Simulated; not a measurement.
# LaY3O6: a closer look at a trial structure, part 2 of 4

This session takes a relaxed cell of LaY3O6 and sets out to see whether it has a gap, which orbitals make up the states near it and how charge is shared, tighten the relaxation and test it by its phonons.

DFT PBE, scalar-relativistic, plane waves, PAW. Earlier steps stand in the parts before.

### Step 3. A stricter relaxation, on the response runs' mesh and smearing

File input.yaml:

```yaml
crystal:
  lattice:
    - [2.9556918956, 1.7064695116, 5.1004609081]
    - [-2.9556918956, 1.7064695116, 5.1004609081]
    - [0.0, -3.4129390232, 5.1004609081]
  atoms:
    - { symbol: La, position: [0.6318091663, 0.6318091663, 0.6318091663] }
    - { symbol: "Y", position: [0.3586765097, 0.3586765097, 0.3586765097] }
    - { symbol: "Y", position: [0.1425379304, 0.1425379304, 0.1425379304] }
    - { symbol: "Y", position: [0.8541303337, 0.8541303337, 0.8541303337] }
    - { symbol: O, position: [0.9815592701, 0.5481066389, 0.2226780231] }
    - { symbol: O, position: [0.7459979247, 0.0572181052, 0.4572860978] }
    - { symbol: O, position: [0.4572860978, 0.7459979247, 0.0572181052] }
    - { symbol: O, position: [0.5481066389, 0.2226780231, 0.9815592701] }
    - { symbol: O, position: [0.2226780231, 0.9815592701, 0.5481066389] }
    - { symbol: O, position: [0.0572181052, 0.4572860978, 0.7459979247] }
basis:
  ecutwfc: 420
kpoints:
  mp_grid: { grid: [6, 6, 6] }
hamiltonian:
  xc: pbe
scf:
  occupations: { method: fixed }
output:
  forces: true
  stress: true
  eigenvalues: true
relax:
  adjacent_minimum: "off"
  f_tol: 0.001
  max_steps: 60
  cell: { stress_tol: 0.01 }
```

Launch:

```bash
dft run input.yaml --threads 4 --pin off --max-ram 8192MiB --backend cpu --events-out ev --progress --plain --runs-dir out
```

What it wrote:

```text
Warning: RAYON_NUM_THREADS=4 ignored (pool sized by the plan → 4); use --threads N
Engine: dft, x86_64-unknown-linux-gnu
Pseudopotentials: kind: paw
Pseudopotential: La, paw, valence charge 11, recommended cutoff 420 eV (normal), La.paw
Pseudopotential: Y, paw, valence charge 11, recommended cutoff 420 eV (normal), Y.paw
Pseudopotential: O, paw, valence charge 6, recommended cutoff 420 eV (normal), O.paw
Functional definition: PBE
  parameter kappa = 0.804
  parameter beta = 0.06672455060314922
  exchange = pbe_x(kappa = kappa, mu = beta*pi^2/3)
  correlation = pbe_c(beta = beta)
Crystal: 10 atoms, lattice volume = 154.354 Å³
Basis set: ecut = 420 eV, 3029 PW (Γ), exchange–correlation on 90×90×90 points (8 copies of the dense FFT grid, shifted against one another)
Bands: 50, of which v1, the nominal top of the filled ones, is band 40 counted from 1 (39 counted from 0)
Symmetry: 3 space group operations
Space group: R3 (ITA 146), of the structure as read, at distance tolerance 5.4e-5 Å
k-points: 40 of 216 (time reversal used)
Non-local potential: La, projectors of the file, l = 0: 3, l = 1: 2, l = 2: 2, l = 3: 3
Non-local potential: Y, projectors of the file, l = 0: 3, l = 1: 2, l = 2: 2, l = 3: 1
Non-local potential: O, projectors of the file, l = 0: 2, l = 1: 2, l = 2: 1
PAW form: soft (Blöchl's): semilocal exchange-correlation on the pseudo side does not see the compensation charge
PAW one-centre angular grid: La, 590 points (default); XC on 64 Gauss nodes
PAW one-centre angular grid: Y, 590 points (default); XC on 64 Gauss nodes
PAW one-centre angular grid: O, 110 points (default); XC on 64 Gauss nodes
Initial density: superposition of atomic densities (neutral atoms: chi_scale 0, normalization atom), corrected by the library's trained network
Initial wavefunctions: pseudopotential atomic-orbital guess
Functional: x = pbe(κ = 0.804, μ = 0.2195149727645171), c = pbe(β = 0.06672455060314922)
SCF iter   1: F=—  HF=-21220.740845 eV  |F-HF|=—  |Δ(HF+E_count)|=         —  Δρ=1.82e-3  dr2=2.58e-3  ethr=1.77e-3  ⟨swp⟩=4.0  Hψ=6300  notcnv=0  defer=212
preconditioner: auto → Resta (q_TF=auto, 2.445 Å⁻¹)  ε∞=4.0  [insulator: Δε(μ)=4.270 eV  Ē_g=14.526 eV  n_scr=32 (ndim 8)  ℏωp=25.4 eV  f_vac=0.016  ε∞_Penn≈4.0]
SCF iter   2: F=—  HF=-21220.744143 eV  |F-HF|=—  |Δ(HF+E_count)|=   3.30e-3  Δρ=9.83e-4  dr2=6.34e-4  ethr=3.22e-6  ⟨swp⟩=3.1  Hψ=4571  notcnv=0  defer=320
SCF iter   3: F=—  HF=-21220.744722 eV  |F-HF|=—  |Δ(HF+E_count)|=   5.79e-4  Δρ=4.54e-4  dr2=1.65e-4  ethr=7.92e-7  ⟨swp⟩=2.0  Hψ=2765  notcnv=0  defer=319
SCF iter   4: F=—  HF=-21220.744945 eV  |F-HF|=—  |Δ(HF+E_count)|=   2.23e-4  Δρ=6.62e-5  dr2=5.57e-6  ethr=2.07e-7  ⟨swp⟩=2.0  Hψ=3159  notcnv=0  defer=292
SCF iter   5: F=—  HF=-21220.745093 eV  |F-HF|=—  |Δ(HF+E_count)|=   1.48e-4  Δρ=1.83e-5  dr2=6.90e-7  ethr=6.96e-9  ⟨swp⟩=2.0  Hψ=3282  notcnv=0  defer=136
SCF iter   6: F=—  HF=-21220.745093 eV  |F-HF|=—  |Δ(HF+E_count)|=   6.55e-7  Δρ=1.27e-5  dr2=2.37e-7  ethr=1.25e-10  ⟨swp⟩=14.8  Hψ=10250  notcnv=0
SCF iter   7: F=—  HF=-21220.745093 eV  |F-HF|=—  |Δ(HF+E_count)|=   3.41e-8  Δρ=8.60e-6  dr2=1.04e-7  ethr=1.25e-10  ⟨swp⟩=4.0  Hψ=6426  notcnv=0
SCF iter   8: F=-21220.745093 eV  HF=-21220.745093 eV  |F-HF|=4.01e-9  |Δ(HF+E_count)|=   1.48e-9  Δρ=2.78e-6  dr2=1.20e-8  ethr=1.25e-10  ⟨swp⟩=4.2  Hψ=5506  notcnv=0
SCF 1 converged in 8 iterations: F = -21220.745093 eV  dr2 = 1.20e-8
relax step   1: F+E_penalty+E_count = -21220.74509340 eV  Δ(F+E_penalty+E_count) = +0.000e0 eV  max|allowed force component| = 4.766e-3 eV/Å  Δτ_max = 0.0000 Å  P = -0.005 GPa  Ω = 154.354 Å³  (8 SCF iters, dr2 threshold 1.00e-7 eV, accepted)
Crystal: 10 atoms, lattice volume = 154.338 Å³
Basis set: ecut = 420 eV, 3017 PW (Γ), exchange–correlation on 90×90×90 points (8 copies of the dense FFT grid, shifted against one another)
Initial density: handed on by an earlier stage of this run
Initial wavefunctions: those handed on with the density
iter 1 solved again at ethr=7.96e-9 eV; its pass at ethr=3.10e-3 eV (dr2=6.37e-6 eV) is discarded
SCF iter   1: F=—  HF=-21220.745139 eV  |F-HF|=—  |Δ(HF+E_count)|=         —  Δρ=6.62e-5  dr2=6.04e-6  ethr=7.96e-9  ⟨swp⟩=2.5  Hψ=7263  notcnv=0  defer=54
preconditioner: auto → Resta (q_TF=auto, 2.445 Å⁻¹)  ε∞=4.1  [insulator: Δε(μ)=4.260 eV  Ē_g=14.513 eV  n_scr=32 (ndim 8)  ℏωp=25.4 eV  f_vac=0.016  ε∞_Penn≈4.1]
SCF iter   2: F=—  HF=-21220.745142 eV  |F-HF|=—  |Δ(HF+E_count)|=   2.92e-6  Δρ=3.53e-5  dr2=1.78e-6  ethr=7.56e-9  ⟨swp⟩=2.4  Hψ=3127  notcnv=0  defer=54
SCF iter   3: F=—  HF=-21220.745142 eV  |F-HF|=—  |Δ(HF+E_count)|=   3.86e-8  Δρ=2.34e-5  dr2=7.66e-7  ethr=2.22e-9  ⟨swp⟩=2.0  Hψ=3053  notcnv=0  defer=54
SCF iter   4: F=—  HF=-21220.745142 eV  |F-HF|=—  |Δ(HF+E_count)|=   1.36e-7  Δρ=3.66e-6  dr2=2.87e-8  ethr=9.57e-10  ⟨swp⟩=2.0  Hψ=2894  notcnv=0  defer=54
SCF iter   5: F=—  HF=-21220.745142 eV  |F-HF|=—  |Δ(HF+E_count)|=   1.14e-8  Δρ=1.70e-6  dr2=4.76e-9  ethr=3.59e-11  ⟨swp⟩=2.3  Hψ=3306  notcnv=0  defer=54
SCF iter   6: F=-21220.745142 eV  HF=-21220.745142 eV  |F-HF|=3.64e-10  |Δ(HF+E_count)|=  9.31e-10  Δρ=9.74e-7  dr2=1.37e-9  ethr=1.77e-12  ⟨swp⟩=8.7  Hψ=9957  notcnv=0
SCF 2 converged in 6 iterations: F = -21220.745142 eV  dr2 = 1.37e-9
relax step   2: F+E_penalty+E_count = -21220.74514220 eV  Δ(F+E_penalty+E_count) = -4.880e-5 eV  max|allowed force component| = 4.294e-3 eV/Å  Δτ_max = 0.0007 Å  P = -0.001 GPa  Ω = 154.338 Å³  energy of the carried Pulay correction = +4.562e-5 eV  (6 SCF iters, dr2 threshold 1.42e-9 eV, accepted)
iter 1 solved again at ethr=1.10e-9 eV; its pass at ethr=3.10e-3 eV (dr2=8.80e-7 eV) is discarded
SCF iter   1: F=—  HF=-21220.745144 eV  |F-HF|=—  |Δ(HF+E_count)|=         —  Δρ=2.84e-5  dr2=1.00e-6  ethr=1.10e-9  ⟨swp⟩=3.0  Hψ=7304  notcnv=0  defer=46
SCF iter   2: F=—  HF=-21220.745147 eV  |F-HF|=—  |Δ(HF+E_count)|=   3.47e-6  Δρ=1.39e-5  dr2=2.24e-7  ethr=1.10e-9  ⟨swp⟩=3.0  Hψ=3631  notcnv=0  defer=46
SCF iter   3: F=—  HF=-21220.745147 eV  |F-HF|=—  |Δ(HF+E_count)|=   2.44e-8  Δρ=3.18e-6  dr2=1.27e-8  ethr=2.80e-10  ⟨swp⟩=2.2  Hψ=2932  notcnv=0  defer=46
SCF iter   4: F=—  HF=-21220.745147 eV  |F-HF|=—  |Δ(HF+E_count)|=   1.55e-9  Δρ=2.07e-6  dr2=5.70e-9  ethr=1.90e-12  ⟨swp⟩=8.9  Hψ=9923  notcnv=0
SCF iter   5: F=-21220.745147 eV  HF=-21220.745147 eV  |F-HF|=2.80e-10  |Δ(HF+E_count)|=  2.00e-10  Δρ=7.37e-7  dr2=7.80e-10  ethr=1.90e-12  ⟨swp⟩=2.0  Hψ=6426  notcnv=0
SCF 3 converged in 5 iterations: F = -21220.745147 eV  dr2 = 7.80e-10
relax step   3: F+E_penalty+E_count = -21220.74514723 eV  Δ(F+E_penalty+E_count) = -5.035e-6 eV  max|allowed force component| = 3.821e-3 eV/Å  Δτ_max = 0.0003 Å  P = -0.000 GPa  Ω = 154.338 Å³  energy of the carried Pulay correction = +4.600e-5 eV  (5 SCF iters, dr2 threshold 1.52e-9 eV, accepted)
Crystal: 10 atoms, lattice volume = 154.337 Å³
iter 1 solved again at ethr=7.13e-10 eV; its pass at ethr=3.10e-3 eV (dr2=5.70e-7 eV) is discarded
SCF iter   1: F=—  HF=-21220.745146 eV  |F-HF|=—  |Δ(HF+E_count)|=         —  Δρ=1.88e-5  dr2=5.72e-7  ethr=7.13e-10  ⟨swp⟩=2.0  Hψ=5808  notcnv=0
SCF iter   2: F=—  HF=-21220.745150 eV  |F-HF|=—  |Δ(HF+E_count)|=   3.58e-6  Δρ=8.48e-6  dr2=9.15e-8  ethr=7.13e-10  ⟨swp⟩=2.0  Hψ=2726  notcnv=0
SCF iter   3: F=—  HF=-21220.745150 eV  |F-HF|=—  |Δ(HF+E_count)|=   1.73e-8  Δρ=4.01e-6  dr2=2.40e-8  ethr=1.14e-10  ⟨swp⟩=2.0  Hψ=2798  notcnv=0
SCF iter   4: F=—  HF=-21220.745150 eV  |F-HF|=—  |Δ(HF+E_count)|=   3.37e-9  Δρ=7.97e-7  dr2=9.31e-10  ethr=3.00e-11  ⟨swp⟩=2.0  Hψ=3197  notcnv=0
SCF iter   5: F=-21220.745150 eV  HF=-21220.745150 eV  |F-HF|=1.09e-11  |Δ(HF+E_count)|=  2.84e-10  Δρ=1.69e-7  dr2=5.54e-11  ethr=1.14e-12  ⟨swp⟩=6.3  Hψ=8626  notcnv=0
SCF 4 converged in 5 iterations: F = -21220.745150 eV  dr2 = 5.54e-11
relax step   4: F+E_penalty+E_count = -21220.74514994 eV  Δ(F+E_penalty+E_count) = -2.709e-6 eV  max|allowed force component| = 1.600e-3 eV/Å  Δτ_max = 0.0002 Å  P = +0.001 GPa  Ω = 154.337 Å³  energy of the carried Pulay correction = +4.805e-5 eV  (5 SCF iters, dr2 threshold 9.12e-10 eV, accepted)
Crystal: 10 atoms, lattice volume = 154.339 Å³
iter 1 solved again at ethr=4.13e-11 eV; its pass at ethr=3.10e-3 eV (dr2=3.30e-8 eV) is discarded
SCF iter   1: F=—  HF=-21220.745141 eV  |F-HF|=—  |Δ(HF+E_count)|=         —  Δρ=5.46e-6  dr2=4.10e-8  ethr=4.13e-11  ⟨swp⟩=3.2  Hψ=8173  notcnv=0
SCF iter   2: F=—  HF=-21220.745145 eV  |F-HF|=—  |Δ(HF+E_count)|=   3.67e-6  Δρ=2.77e-6  dr2=1.01e-8  ethr=4.13e-11  ⟨swp⟩=2.0  Hψ=2838  notcnv=0
SCF iter   3: F=—  HF=-21220.745145 eV  |F-HF|=—  |Δ(HF+E_count)|=   1.29e-9  Δρ=1.69e-6  dr2=3.97e-9  ethr=1.26e-11  ⟨swp⟩=2.0  Hψ=3223  notcnv=0
SCF iter   4: F=—  HF=-21220.745145 eV  |F-HF|=—  |Δ(HF+E_count)|=  6.84e-10  Δρ=3.13e-7  dr2=1.64e-10  ethr=4.96e-12  ⟨swp⟩=2.0  Hψ=2928  notcnv=0
SCF iter   5: F=-21220.745145 eV  HF=-21220.745145 eV  |F-HF|=0.00e0  |Δ(HF+E_count)|=  6.55e-11  Δρ=1.11e-7  dr2=1.75e-11  ethr=1.00e-12  ⟨swp⟩=6.0  Hψ=8506  notcnv=0
SCF 5 converged in 5 iterations: F = -21220.745145 eV  dr2 = 1.75e-11
relax step   5: F+E_penalty+E_count = -21220.74514490 eV  Δ(F+E_penalty+E_count) = +5.044e-6 eV  max|allowed force component| = 9.254e-4 eV/Å  Δτ_max = 0.0001 Å  P = -0.000 GPa  Ω = 154.339 Å³  energy of the carried Pulay correction = +4.277e-5 eV  (5 SCF iters, dr2 threshold 1.60e-10 eV, accepted)
Initial wavefunctions: pseudopotential atomic-orbital guess (no wavefunctions were taken with the density)
iter 1 solved again at ethr=9.42e-8 eV; its pass at ethr=3.10e-3 eV (dr2=7.54e-5 eV) is discarded
SCF iter   1: F=—  HF=-21220.744987 eV  |F-HF|=—  |Δ(HF+E_count)|=         —  Δρ=1.05e-6  dr2=3.92e-10  ethr=9.42e-8  ⟨swp⟩=3.0  Hψ=11777  notcnv=0  defer=320
eigensolver tolerance schedule: the retry pair's looser diagonalisation over-reported the residual by 192290.56 of it (diagonalisation noise at an unbounded share of the residual, at the tolerance the schedule requests for it); recorded, not acted on — ethr = c·dr2/N_el stays at c = 1.0e-1
preconditioner: auto → Resta (q_TF=auto, 2.445 Å⁻¹)  ε∞=4.1  [insulator: Δε(μ)=4.260 eV  Ē_g=14.515 eV  n_scr=32 (ndim 8)  ℏωp=25.4 eV  f_vac=0.016  ε∞_Penn≈4.1]
SCF iter   2: F=—  HF=-21220.745131 eV  |F-HF|=—  |Δ(HF+E_count)|=   1.44e-4  Δρ=5.62e-7  dr2=1.33e-10  ethr=1.00e-12  ⟨swp⟩=4.0  Hψ=5237  notcnv=0  defer=309
SCF iter   3: F=—  HF=-21220.745131 eV  |F-HF|=—  |Δ(HF+E_count)|=  2.18e-10  Δρ=3.31e-7  dr2=3.20e-11  ethr=1.00e-12  ⟨swp⟩=1.0  Hψ=1945  notcnv=0  defer=309
SCF iter   4: F=—  HF=-21220.745131 eV  |F-HF|=—  |Δ(HF+E_count)|=  1.53e-10  Δρ=1.15e-7  dr2=1.23e-11  ethr=1.00e-12  ⟨swp⟩=1.0  Hψ=1945  notcnv=0  defer=309
SCF iter   5: F=-21220.745131 eV  HF=-21220.745131 eV  |F-HF|=0.00e0  |Δ(HF+E_count)|=  1.09e-11  Δρ=1.81e-8  dr2=4.57e-13  ethr=1.00e-12  ⟨swp⟩=14.2  Hψ=11690  notcnv=0
SCF 6 converged in 5 iterations: F = -21220.745131 eV  dr2 = 4.57e-13
relax step   6: F+E_penalty+E_count = -21220.74513057 eV  Δ(F+E_penalty+E_count) = +1.433e-5 eV  max|allowed force component| = 9.201e-4 eV/Å  Δτ_max = 0.0000 Å  P = -0.001 GPa  Ω = 154.339 Å³  stress off target by 4.00e-3 GPa  SCF on the basis re-selected at this cell (its energy is not comparable with the rows above)  (5 SCF iters)
basis re-selected at this cell: Δ(F+E_penalty+E_count) = +1.433e-5 eV, ΔP = -0.000 GPa vs the last step (what re-selecting the basis moved, of the pressure what is left beyond the Pulay correction that the steps carried, after the strain that the cell walked since its last selection, with what the two solves' SCF thresholds leave and, on support functions, any second-order correction that the steps lacked; it is no measure of the basis error at this ecutwfc). This SCF's stress stands 4.00e-3 GPa from its target on what of the cell is left free (relax.cell.stress_tol is 1.00e-2 GPa) and its largest allowed force component is 9.20e-4 eV/Å (relax.f_tol is 1.00e-3 eV/Å): within both
SCF converged after 5 iterations
Free energy (F): -21220.745131 eV
Harris-Foulkes:  -21220.745131 eV  (|F-HF|=0.00e0)
Internal energy: -21220.745131 eV  (E = F + TS)
E sigma→0 (E₀):  -21220.745131 eV
Fermi energy:    8.323411 eV
--- Per-component energies (eV) ---
  E_band       = -298.589082
  E_kinetic    = 2165.644117
  E_local      = -4049.651693  (includes V_loc(G=0)·N_el)
  E_nonlocal   = 531.974907
  E_hartree    = 1405.873005
  E_xc         = -1110.723593
  E_vxc        = -1320.859850  (∫ρ·V_xc dr)
  E_paw        = -14840.816753  (= ΣΔE_a)
  E_vpaw       = -437.457214  (= ΣTr[D̂ρ^β])
  E_aug_tail   = 0.014618  (compensation charges beyond the density's cutoff)
  E_ewald      = -5323.059738
  E_smearing   = -0.000000  (= −TS)
  E_closure    = 0.000000  (closes the sum)
  Σ components = -21220.745131   (vs F -21220.745131, Δ=0.00e0)
--- Forces (eV/Å), atoms counted from 1 ---
  atom   1  La    -0.00000000     0.00000000    -0.00060650
  atom   2  Y     -0.00000000     0.00000000    -0.00092007
  atom   3  Y     -0.00000000    -0.00000000     0.00004990
  atom   4  Y     -0.00000000     0.00000000    -0.00040713
  atom   5  O     -0.00010415     0.00002685     0.00037009
  atom   6  O     -0.00000537     0.00002210     0.00025779
  atom   7  O     -0.00001645    -0.00001570     0.00025779
  atom   8  O      0.00007533     0.00007678     0.00037009
  atom   9  O      0.00002883    -0.00010362     0.00037009
  atom  10  O      0.00002182    -0.00000639     0.00025779
  max |Σ_I F_I| component: 1.68e-7 eV/Å
--- Stress (GPa, compression-positive) ---
        0.000846      -0.000000      -0.000000
        0.000000       0.000846      -0.000000
       -0.000000      -0.000000      -0.004005
  P = ⅓ Tr σ = -0.0008 GPa (-0.008 kbar)
--- Band table (eV; the first three rows and the last of 40) ---
  k-point 0: bands = ["-31.3750", "-31.2490", "-31.1451", "-21.3063", "-12.0481", "-11.9510", "-11.9510", "-11.5411", "-11.5411", "-11.3946", "-11.2554", "-11.2554", "-11.2458", "-7.5453", "-7.5453", "-7.4809", "-6.8252", "-6.5329", "-6.5329", "-4.5680", "-4.2686", "-4.2686", "5.6803", "6.1307", "6.1307", "6.2148", "6.2483", "6.2483", "6.8968", "6.8968", "7.0872", "7.0872", "7.0984", "7.4245", "7.6161", "7.6161", "7.8895", "7.9637", "7.9637", "8.0879", "12.5838", "13.3364", "13.4435", "13.4435", "13.4830", "13.5439", "13.5439", "13.7774", "14.0626", "14.0626"]
  k-point 1: bands = ["-31.3735", "-31.2496", "-31.1461", "-21.3066", "-12.0663", "-11.9453", "-11.9059", "-11.5790", "-11.5027", "-11.4230", "-11.2998", "-11.2443", "-11.2383", "-7.7206", "-7.5502", "-7.1751", "-6.8657", "-6.5814", "-6.4991", "-4.5997", "-4.2818", "-4.2523", "5.6002", "6.0544", "6.0950", "6.2675", "6.3603", "6.4340", "6.7524", "6.8613", "6.9338", "7.0919", "7.1064", "7.3453", "7.4911", "7.6472", "7.8142", "8.0074", "8.0395", "8.1621", "12.8045", "13.2880", "13.3921", "13.4379", "13.4809", "13.5499", "13.5923", "13.7529", "13.9032", "13.9821"]
  k-point 2: bands = ["-31.3702", "-31.2509", "-31.1481", "-21.3072", "-12.0432", "-11.9271", "-11.8719", "-11.6139", "-11.5203", "-11.4742", "-11.3273", "-11.2491", "-11.2222", "-7.7147", "-7.5552", "-7.1187", "-6.7582", "-6.6119", "-6.4874", "-4.6421", "-4.3092", "-4.2422", "5.6124", "6.0002", "6.1034", "6.2094", "6.2905", "6.5212", "6.6613", "6.7774", "6.9408", "6.9970", "7.0810", "7.2776", "7.4503", "7.6179", "7.8583", "7.9752", "8.0237", "8.2595", "12.9595", "13.1290", "13.3530", "13.4547", "13.5081", "13.5660", "13.6652", "13.7384", "13.7698", "14.0233"]
  k-point 39: bands = ["-31.3690", "-31.2549", "-31.1453", "-21.3075", "-11.9334", "-11.9334", "-11.8849", "-11.5830", "-11.5830", "-11.5532", "-11.2993", "-11.2465", "-11.2465", "-7.5091", "-7.5091", "-7.5000", "-6.6785", "-6.5016", "-6.5016", "-4.5941", "-4.3204", "-4.3204", "5.9079", "5.9912", "6.2852", "6.2852", "6.3692", "6.3692", "6.6388", "6.6388", "6.7423", "6.9685", "6.9685", "7.0612", "7.6672", "7.6672", "7.8196", "7.8497", "7.8497", "8.0997", "13.3706", "13.5244", "13.5244", "13.5451", "13.5451", "13.6334", "13.6621", "14.1395", "14.1395", "14.3583"]
--- Relaxed structure (5 steps of the walk, 5 accepted, 1 SCFs on fresh bases) ---
  F+E_penalty+E_count = -21220.74513057 eV   max|allowed force component| = 9.201e-4 eV/Å   (the final SCF, on the basis selected at the relaxed cell)
  cell:  # Å, volume = 154.3388 Å³
    - [2.9558497431911306, 1.7065606449154855, 5.099407146016455]
    - [-2.9558497431911306, 1.7065606449154855, 5.099407146016455]
    - [-1.1395270793824403e-20, -3.4131212898309706, 5.099407146016455]
  atoms:
    - { symbol: La, position: [0.6317472901984493, 0.6317472901984493, 0.6317472901984493] }
    - { symbol: Y, position: [0.3586764897204147, 0.3586764897204147, 0.35867648972041466] }
    - { symbol: Y, position: [0.14249963790963635, 0.14249963790963635, 0.14249963790963635] }
    - { symbol: Y, position: [0.8541319799494389, 0.8541319799494389, 0.8541319799494388] }
    - { symbol: O, position: [0.98151266350186, 0.5481169063480666, 0.22272908969178395] }
    - { symbol: O, position: [0.7459593585901643, 0.05730150872168427, 0.45732507526850186] }
    - { symbol: O, position: [0.45732507526850186, 0.7459593585901644, 0.05730150872168416] }
    - { symbol: O, position: [0.5481169063480664, 0.22272908969178407, 0.9815126635018601] }
    - { symbol: O, position: [0.22272908969178412, 0.9815126635018601, 0.5481169063480664] }
    - { symbol: O, position: [0.05730150872168427, 0.45732507526850186, 0.7459593585901643] }
```

Wall time 92 s (4 threads of Intel Xeon at 2.50GHz (Skylake/Cascade Lake), shared host); peak memory 0.7 GiB.

Step by step:

```csv
step,energy from step 1 (eV/cell),largest force component (eV/Å),pressure (GPa),volume (Å³)
1,0.0000,0.0048,0.00,154.35
2,0.0000,0.0043,0.00,154.34
3,-0.0001,0.0038,0.00,154.34
4,-0.0001,0.0016,0.00,154.34
5,-0.0001,0.0009,0.00,154.34
6,0.0000,0.0009,0.00,154.34
```

Step 1 is the start. Step 6 repeats the geometry before it on a plane-wave basis chosen anew for that cell, so its energy need not be comparable with the rows above.

Lengths and angles in the start's conventional setting:

|  | before | after | change |
| --- | --- | --- | --- |
| a (Å) | 5.911 | 5.912 | 0.0 % |
| b (Å) | 5.911 | 5.912 | 0.0 % |
| c (Å) | 15.301 | 15.298 | 0.0 % |
| volume (Å³/atom) | 15.44 | 15.43 | 0.0 % |
| shortest distance (Å) | 2.241 | 2.241 | 0.0 % |
| space group (0.01 Å) | R3 | R3 | same |

Forces and stress were held to the start's 3 operations: a distortion of lower symmetry was not tested.

(Part 2 of 4 ends here.)
